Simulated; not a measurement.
# TaN: stress in a strained cell

TaN is deformed so: equal xx and yy strain of +2 %. What stress and forces result, by LAPW, PAW and all-electron datasets made for the crystal?

Program: an electronic-structure code. Level of theory: DFT PBE, scalar-relativistic. These are calculated values, not measurements.

**1. The system as given**

The structure is hexagonal, space group P6/mmm (No. 191). Conventional cell: a = 5.185 Å, b = 5.185 Å, c = 2.908 Å, α = 90.00°, β = 90.00°, γ = 120.00°. Ta (site symmetry 6/mmm) is surrounded by 6 N at 2.59 Å and 2 Ta at 2.91 Å. Ta (site symmetry -6m2) has 6 N at 2.09 Å as nearest neighbours. N (site symmetry mmm) is surrounded by 6 Ta at 2.09 to 2.59 Å.

Coordinates:

```
Ta N
1.0
     5.18500    0.00000    0.00000
    -2.59250    4.49034    0.00000
     0.00000    0.00000    2.90800
Ta N
3 3
Direct
  0.00000 0.00000 0.00000
  0.33333 0.66667 0.50000
  0.66667 0.33333 0.50000
  0.50000 0.00000 0.00000
  0.50000 0.50000 0.00000
  0.00000 0.50000 0.00000
```

Atoms are numbered in the order of the input: Ta1, Ta2, Ta3, N4, N5, N6.

**2. After the deformation**

Space group P6/mmm before, P6/mmm after.

**3. All-electron LAPW**

input.yaml reads:

```yaml
crystal:
  lattice:
    - [5.2886992409, 0.0, 0.0]
    - [-2.6443496205, 4.5801478956, 0.0]
    - [0.0, 0.0, 2.908]
  atoms:
    - { symbol: Ta, position: [0.0, 0.0, 0.0] }
    - { symbol: Ta, position: [0.3333333333, 0.6666666667, 0.5] }
    - { symbol: Ta, position: [0.6666666667, 0.3333333333, 0.5] }
    - { symbol: "N", position: [0.5, 0.0, 0.0] }
    - { symbol: "N", position: [0.5, 0.5, 0.0] }
    - { symbol: "N", position: [0.0, 0.5, 0.0] }
kpoints:
  mp_grid: { grid: [5, 5, 8] }
  band_path:
    path:
      - [0.0, 0.0, 0.0]
      - [0.5, 0.0, 0.0]
      - [0.3333333333, 0.3333333333, 0.0]
      - [0.0, 0.0, 0.0]
      - [0.0, 0.0, 0.5]
      - [0.5, 0.0, 0.5]
      - [0.3333333333, 0.3333333333, 0.5]
      - [0.0, 0.0, 0.5]
      - [0.5, 0.0, 0.5]
    npoints: 5
scf:
  occupations: { method: fermi_dirac, width: 0.03 }
hamiltonian:
  xc: pbe
  pseudopotentials: { kind: all_electron, lapw: { basis_error: 0.0005 } }
output:
  forces: true
  stress: true
  eigenvalues: true
```

Run with:

```sh
> dft run input.yaml --threads 2 --pin off --max-ram 6144MiB --backend cpu --events-out ev --progress --plain --runs-dir out
```

What it wrote, cut to the lines that bear on the results:

```text
LAPW: plane waves up to 10.589 Å⁻¹, error target 5.0e-4 eV per atom; small_component_spin mean_spin; N in spheres of 0.888 Å, 7 of its electrons in bands, Dirac shells []; Ta in spheres of 1.220 Å, 45 of its electrons in bands, Dirac shells []
[...]
Pseudopotentials: kind: all_electron
Pseudopotential: Ta, LAPW, valence charge 45, Koelling and Harmon's equation, gaussian nucleus
Pseudopotential: N, LAPW, valence charge 7, Koelling and Harmon's equation, gaussian nucleus
Functional definition: PBE
[...]
Crystal: 6 atoms, lattice volume = 70.441 Å³
Basis set: ecut = 427.17409622768895 eV, 1431 PW (Γ), exchange–correlation at level 2
Bands: 94, of which v1, the nominal top of the filled ones, is band 78 counted from 1 (77 counted from 0)
Symmetry: 24 space group operations
Space group: P6/mmm (ITA 191), of the structure as read, at distance tolerance 4.1e-5 Å
k-points: 25 of 200
[...]
SCF iter   1: F=—  HF=-1278188.736481 eV  |F-HF|=—  |Δ(HF+E_count)|=         —  Δρ=1.43e-1  dr2=1.83e1  ethr=1.17e-2  ⟨swp⟩=2.0  Hψ=14432  notcnv=0
[...]
the basis was enlarged: its passes take 2.6 MiB over the memory plan, 2 of 2 planned eigensolver slots
[...]
SCF iter  12: F=-1278182.020139 eV  HF=-1278182.020139 eV  |F-HF|=6.75e-9  |Δ(HF+E_count)|=   2.54e-8  Δρ=3.74e-6  dr2=1.08e-8  ethr=9.15e-11  ⟨swp⟩=2.1  Hψ=7033  notcnv=0
[...]
NSCF: frozen V_eff on 41 k-points
SCF converged after 12 iterations
Free energy (F): -1278182.020139 eV
[...]
E sigma→0 (E₀):  -1278182.017659 eV
Entropy (-TS):   -0.004961 eV (-0.827 meV/atom)
Fermi energy:    23.642008 eV
[...]
--- Forces (eV/Å), atoms counted from 1 ---
  atom   1  Ta    -0.00000000     0.00000000     0.00000000
  atom   2  Ta    -0.00000000     0.00000000     0.00000000
  atom   3  Ta     0.00000000    -0.00000000    -0.00000000
  atom   4  N      0.00000000     0.00000000    -0.00000000
  atom   5  N      0.00000000     0.00000000     0.00000000
  atom   6  N     -0.00000000     0.00000000     0.00000000
[...]
--- Stress (GPa, compression-positive) ---
       -2.087580       0.000000      -0.000000
        0.000000      -2.087580       0.000000
       -0.000000       0.000000       2.347033
  P = ⅓ Tr σ = -0.6094 GPa (-6.094 kbar)
--- Band table (eV; the first three rows and the last of 25) ---
[...]
```

Wall time 1.9 min (2 threads of Arm Neoverse V1, shared host); peak memory 0.83 GiB.

Result: pressure -0.61 GPa; no gap.

**4. PAW with frozen cores**

input.yaml reads:

```yaml
crystal:
  lattice:
    - [5.2886992409, 0.0, 0.0]
    - [-2.6443496205, 4.5801478956, 0.0]
    - [0.0, 0.0, 2.908]
  atoms:
    - { symbol: Ta, position: [0.0, 0.0, 0.0] }
    - { symbol: Ta, position: [0.3333333333, 0.6666666667, 0.5] }
    - { symbol: Ta, position: [0.6666666667, 0.3333333333, 0.5] }
    - { symbol: "N", position: [0.5, 0.0, 0.0] }
    - { symbol: "N", position: [0.5, 0.5, 0.0] }
    - { symbol: "N", position: [0.0, 0.5, 0.0] }
kpoints:
  mp_grid: { grid: [5, 5, 8] }
scf:
  occupations: { method: fermi_dirac, width: 0.03 }
hamiltonian:
  xc: pbe
  pseudopotentials: { kind: paw }
output:
  forces: true
  stress: true
  eigenvalues: true
  efg: { contact_densities: true }
```

Run with:

```sh
> dft run input.yaml --threads 2 --pin off --max-ram 6144MiB --backend cpu --events-out ev --progress --plain --runs-dir out
```

What it wrote:

```text
Ta: output.efg is read without spin–orbit coupling, which moves field gradients at and beside such atoms by some per cent and up to a factor of two; PAW files take it under magnetization.noncollinear and magnetization.spin_orbit
Engine: dft
Pseudopotentials: kind: paw
Pseudopotential: Ta, paw, valence charge 13, recommended cutoff 420 eV (normal)
Pseudopotential: N, paw, valence charge 5, recommended cutoff 420 eV (normal)
[... 1 set-up line as earlier in the session ...]
  parameter kappa = 0.804
  parameter beta = 0.06672455060314922
  exchange = pbe_x(kappa = kappa, mu = beta*pi^2/3)
  correlation = pbe_c(beta = beta)
Crystal: 6 atoms, lattice volume = 70.441 Å³
Basis set: ecut = 420 eV, 1323 PW (Γ), exchange–correlation on 72×72×40 points (8 copies of the dense FFT grid, shifted against one another)
Bands: 33, of which v1, the nominal top of the filled ones, is band 27 counted from 1 (26 counted from 0)
[... 2 set-up lines as earlier in the session ...]
k-points: 25 of 200
Non-local potential: Ta, projectors of the file, l = 0: 3, l = 1: 2, l = 2: 2, l = 3: 1
Non-local potential: N, projectors of the file, l = 0: 2, l = 1: 2, l = 2: 1
PAW form: soft (Blöchl's): semilocal exchange-correlation on the pseudo side does not see the compensation charge
PAW one-centre angular grid: Ta, 590 points (default); XC on 64 Gauss nodes
PAW one-centre angular grid: N, 110 points (default); XC on 64 Gauss nodes
Initial density: superposition of atomic densities (neutral atoms: chi_scale 0, normalization atom), corrected by the library's trained network
Initial wavefunctions: pseudopotential atomic-orbital guess
Functional: x = pbe(κ = 0.804, μ = 0.2195149727645171), c = pbe(β = 0.06672455060314922)
SCF iter   1: F=—  HF=-30953.103056 eV  |F-HF|=—  |Δ(HF+E_count)|=         —  Δρ=8.98e-3  dr2=9.41e-2  ethr=1.77e-3  ⟨swp⟩=5.8  Hψ=3437  notcnv=0
preconditioner: auto → Kerker (q_TF=auto, 2.610 Å⁻¹)  [metal: Δε(μ)=0.022 eV  Ē_g=9.137 eV  σ=0.030 eV  W_gap=0.18  n_scr=26 (ndim 8)  ℏωp=24.2 eV  f_vac=0.000  D(μ)=1.99/eV (n_scr^D=8)]
SCF iter   2: F=—  HF=-30953.089182 eV  |F-HF|=—  |Δ(HF+E_count)|=   1.39e-2  Δρ=3.78e-3  dr2=1.33e-2  ethr=1.74e-4  ⟨swp⟩=2.1  Hψ=1168  notcnv=0  defer=21
SCF iter   3: F=—  HF=-30953.087579 eV  |F-HF|=—  |Δ(HF+E_count)|=   1.60e-3  Δρ=1.51e-3  dr2=1.76e-3  ethr=2.47e-5  ⟨swp⟩=1.9  Hψ=879  notcnv=0  defer=24
SCF iter   4: F=—  HF=-30953.087324 eV  |F-HF|=—  |Δ(HF+E_count)|=   2.55e-4  Δρ=4.61e-4  dr2=2.24e-4  ethr=3.26e-6  ⟨swp⟩=2.1  Hψ=1112  notcnv=0  defer=24
SCF iter   5: F=—  HF=-30953.087286 eV  |F-HF|=—  |Δ(HF+E_count)|=   3.78e-5  Δρ=1.59e-4  dr2=1.14e-5  ethr=4.16e-7  ⟨swp⟩=2.0  Hψ=1138  notcnv=0  defer=24
SCF iter   6: F=—  HF=-30953.087295 eV  |F-HF|=—  |Δ(HF+E_count)|=   8.96e-6  Δρ=2.45e-5  dr2=4.83e-7  ethr=2.11e-8  ⟨swp⟩=2.6  Hψ=1315  notcnv=0  defer=24
SCF iter   7: F=-30953.087295 eV  HF=-30953.087295 eV  |F-HF|=9.76e-9  |Δ(HF+E_count)|=   2.65e-8  Δρ=4.12e-6  dr2=1.62e-8  ethr=1.85e-10  ⟨swp⟩=8.6  Hψ=3386  notcnv=0
SCF 1 converged in 7 iterations: F = -30953.087295 eV  dr2 = 1.62e-8
SCF converged after 7 iterations
Free energy (F): -30953.087295 eV
Harris-Foulkes:  -30953.087295 eV  (|F-HF|=9.76e-9)
Internal energy: -30953.082305 eV  (E = F + TS)
E sigma→0 (E₀):  -30953.084800 eV
Entropy (-TS):   -0.004990 eV (-0.832 meV/atom)
Fermi energy:    18.860420 eV
--- Per-component energies (eV) ---
  E_band       = -255.878753
  E_kinetic    = 1492.804538
  E_local      = -2151.674595  (includes V_loc(G=0)·N_el)
  E_nonlocal   = 179.232774
  E_hartree    = 731.936303
  E_xc         = -837.144030
  E_vxc        = -843.486052  (∫ρ·V_xc dr)
  E_paw        = -25571.759956  (= ΣΔE_a)
  E_vpaw       = -396.628994  (= ΣTr[D̂ρ^β])
  E_aug_tail   = 0.000794  (compensation charges beyond the density's cutoff)
  E_ewald      = -4796.478133
  E_smearing   = -0.004990  (= −TS)
  E_closure    = -0.000000  (closes the sum)
  Σ components = -30953.087295   (vs F -30953.087295, Δ=0.00e0)
--- Forces (eV/Å), atoms counted from 1 ---
  atom   1  Ta    -0.00000000    -0.00000000     0.00000000
  atom   2  Ta    -0.00000000     0.00000000    -0.00000000
  atom   3  Ta     0.00000000    -0.00000000     0.00000000
  atom   4  N      0.00000000     0.00000000    -0.00000000
  atom   5  N     -0.00000000     0.00000000    -0.00000000
  atom   6  N      0.00000000     0.00000000     0.00000000
  max |Σ_I F_I| component: 9.99e-30 eV/Å
--- Stress (GPa, compression-positive) ---
       -2.206671       0.000000       0.000000
        0.000000      -2.206671       0.000000
        0.000000       0.000000       2.235357
  P = ⅓ Tr σ = -0.7260 GPa (-7.260 kbar)
--- PAW observables at the nuclei: V_zz in 10²¹ V/m², potentials from the cell's mean, atoms counted from 1 ---
  atom   1  Ta V_zz =   -47.292741   η = 0.0000   by run symmetry: allowed
            electrostatic potential = -14498.147139 V   contact ρ = 8154416.796027 e/Å³
  atom   2  Ta V_zz =   -36.496327   η = 0.0000   by run symmetry: allowed
            electrostatic potential = -14498.370272 V   contact ρ = 8154464.803535 e/Å³
  atom   3  Ta V_zz =   -36.496327   η = 0.0000   by run symmetry: allowed
            electrostatic potential = -14498.370272 V   contact ρ = 8154464.803535 e/Å³
  atom   4  N  V_zz =    +2.771335   η = 0.6673   by run symmetry: allowed
            electrostatic potential = -527.881409 V   contact ρ = 1414.765392 e/Å³
  atom   5  N  V_zz =    +2.771335   η = 0.6673   by run symmetry: allowed
            electrostatic potential = -527.881409 V   contact ρ = 1414.765392 e/Å³
  atom   6  N  V_zz =    +2.771335   η = 0.6673   by run symmetry: allowed
            electrostatic potential = -527.881409 V   contact ρ = 1414.765392 e/Å³
--- Band table (eV; the first three rows and the last of 25) ---
  k-point 0: bands = ["-50.5114", "-50.4744", "-50.0719", "-17.3499", "-17.3499", "-17.0023", "-17.0023", "-16.7753", "-16.6640", "-16.6464", "-16.6464", "-15.8407", "0.6563", "3.6460", "3.6460", "8.8002", "11.8123", "11.8123", "12.9388", "12.9388", "13.4428", "15.7089", "15.7089", "15.7601", "16.3223", "16.6801", "17.6157", "17.6157", "19.7782", "19.7782", "19.7923", "20.8952", "20.8952"]
  k-point 1: bands = ["-50.5046", "-50.4678", "-50.0664", "-17.3281", "-17.3281", "-16.9812", "-16.9812", "-16.9155", "-16.7908", "-16.6415", "-16.6415", "-15.9391", "0.9868", "3.5102", "3.5102", "9.3529", "11.8261", "11.8261", "12.7765", "12.7765", "13.2680", "14.9980", "14.9980", "15.7404", "16.3998", "17.3599", "17.9436", "17.9436", "19.6434", "19.6434", "19.9660", "21.1820", "21.1820"]
  k-point 2: bands = ["-50.4882", "-50.4518", "-50.0531", "-17.2749", "-17.2749", "-17.2402", "-17.0865", "-16.9283", "-16.9283", "-16.6312", "-16.6312", "-16.1706", "1.8366", "3.1816", "3.1816", "10.7981", "11.6394", "11.6394", "12.1024", "12.5293", "12.5293", "14.3057", "14.3057", "16.5964", "16.9177", "18.1604", "18.1604", "18.6501", "18.6501", "19.0896", "20.4500", "21.7529", "21.7529"]
  k-point 24: bands = ["-50.4507", "-50.4433", "-50.0343", "-17.6077", "-17.5619", "-17.2356", "-17.0735", "-16.9775", "-16.8154", "-16.6200", "-16.6121", "-16.4718", "2.6649", "2.9884", "3.1887", "10.7601", "11.3508", "11.7722", "11.7894", "12.2589", "12.4015", "13.1957", "15.0356", "15.3682", "16.0593", "17.0171", "17.0210", "20.5489", "20.7009", "21.6126", "21.7125", "21.8423", "22.4542"]
```

It took 3.8 s on 2 threads of Arm Neoverse V1, shared host; peak memory 0.41 GiB.

Result: pressure -0.73 GPa; no gap; Vzz Ta1 -47.3 (η = 0.00), Ta2 -36.5 (η = 0.00), N4 2.77 (η = 0.67) (10²¹ V/m²).

(Continued in part 2 of 2.)
